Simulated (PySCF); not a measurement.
# Towards the basis-set limit for AgCl

What constants does extrapolated CCSD(T) give for AgCl, and what does each step add?

Computed with PySCF 2.14.0. Level: CCSD(T) on RHF, scalar-relativistic core potentials.

2 further runs of the same task are left out: 2 set aside as unsound or not needed.

## Step 1: Set-up

| Item | Value |
| --- | --- |
| molecule | AgCl |
| state | singlet, unpaired electrons none |
| smaller basis | Ag cc-pVTZ-PP with ECP28, Cl cc-pV(T+d)Z |
| larger basis | Ag cc-pVQZ-PP with ECP28, Cl cc-pV(Q+d)Z |
| frozen core orbitals | 9 |
| extrapolation | correlation as n⁻³ (n = 3, 4), Hartree–Fock as (n+1)·exp(−9√n) |
| corrections | none |
| distances (Å) | 2.0234, 2.1154, 2.2074, 2.2993, 2.3913, 2.5063, 2.6212 |
| masses (u) | 106.9051, 34.9689 |
| dissociation limit | Ag + Cl |

The run is started by

```console
$ OMP_NUM_THREADS=4 python comp.py task.json out
```

## Step 2: Coupled cluster at each distance

What does the calculation give? Wanted: for each run, Re; ωe; ωexe; αe; De.

As calculated:

```tsv
level	Re (Å)	ωe (cm⁻¹)	ωexe (cm⁻¹)	αe (cm⁻¹)	De (eV)
CCSD(T)/cc-pVTZ(-PP)	2.2996	337.4	1.13	0.000578	3.042
CCSD(T)/cc-pVQZ(-PP)	2.2927	338.9	1.14	0.000583	3.170
HF/CBS	2.3785	308.6	1.06	0.000551	2.232
MP2/CBS	2.2576	354.7	1.17	0.000588	3.413
CCSD/CBS	2.2975	339.0	1.13	0.000576	3.127
CCSD(T)/CBS	2.2883	341.5	1.15	0.000584	3.247
```

Differences from the measured constants:

```tsv
level	Re (mÅ)	ωe (%)
CCSD(T)/cc-pVTZ(-PP)	+19	-1.8
CCSD(T)/cc-pVQZ(-PP)	+12	-1.3
HF/CBS	+98	-10.1
MP2/CBS	-23	+3.3
CCSD/CBS	+17	-1.3
CCSD(T)/CBS	+8	-0.6
```

**Reading.** The last step gives Re = 2.2883 Å, ωe = 341.5 cm⁻¹ and De = 3.247 eV; the smaller basis alone is off from it by +11.3 mÅ and -0.21 eV. Near the minimum the mean field binds by 2.20 eV and correlation adds 1.05 eV of binding. Measured (Huber and Herzberg, Constants of Diatomic Molecules, 1979): Re = 2.280792 Å, ωe = 343.49 cm⁻¹, so the last step misses by +7.5 mÅ and -2.0 cm⁻¹. T1 is 0.018. Spin–orbit coupling and excitations beyond (T) are left out.

**Sources of the measured values.**

Huber and Herzberg, Constants of Diatomic Molecules, 1979 reports, for the gas: bond length Re 2.28079 Å; harmonic wavenumber ωe 343.49 cm⁻¹.
